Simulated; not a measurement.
# TlIn: convergence with xc grid

Input of the first run (xc grid 1); the others differ in this setting and in those tied to it:

The input input.yaml:

```yaml
crystal:
  lattice:
    - [1.7063952716, 0.9851877694, 5.5754259406]
    - [-1.7063952716, 0.9851877694, 5.5754259406]
    - [0.0, -1.9703755388, 5.5754259406]
  atoms:
    - { symbol: Tl, position: [0.5, 0.5, 0.5] }
    - { symbol: In, position: [0.0, 0.0, 0.0] }
hamiltonian:
  xc: pbesol
  pseudopotentials: { kind: paw }
kpoints:
  mp_grid: { grid: [8, 8, 8] }
scf:
  occupations: { method: fermi_dirac, width: 0.05 }
output:
  forces: true
  stress: true
  eigenvalues: true
basis:
  xc_grid: 1
```

Potentials or basis: built-in PAW.

Command:

```sh
$ dft run input.yaml --threads 2 --pin off --max-ram 5632MiB --backend cpu --events-out ev --progress --plain --runs-dir out
```

The cell comes from a database or a generator and needn't be the stable form of this composition.

Hardware: 2 threads of Arm Neoverse V2 (shared host).

```
xc grid  energy less the tightest run, at zero smearing (meV/atom)  SCF cycles  CPU time (s)  peak memory (GiB)
      1                                                       0.00           6           2.8               0.34
      2                                                       0.00           6             3               0.35
      3                                                       0.00           6           2.9               0.36
      4                                                       0.00           6             3               0.41
      5                                                       0.00           6           3.3               0.47
```

Against the tightest run, the energy stays within 1 meV/atom from 1 on. The tightest run that finished is the yardstick and may itself not be fully converged.

 The run has no spin-orbit coupling, so splittings on Tl are missing.
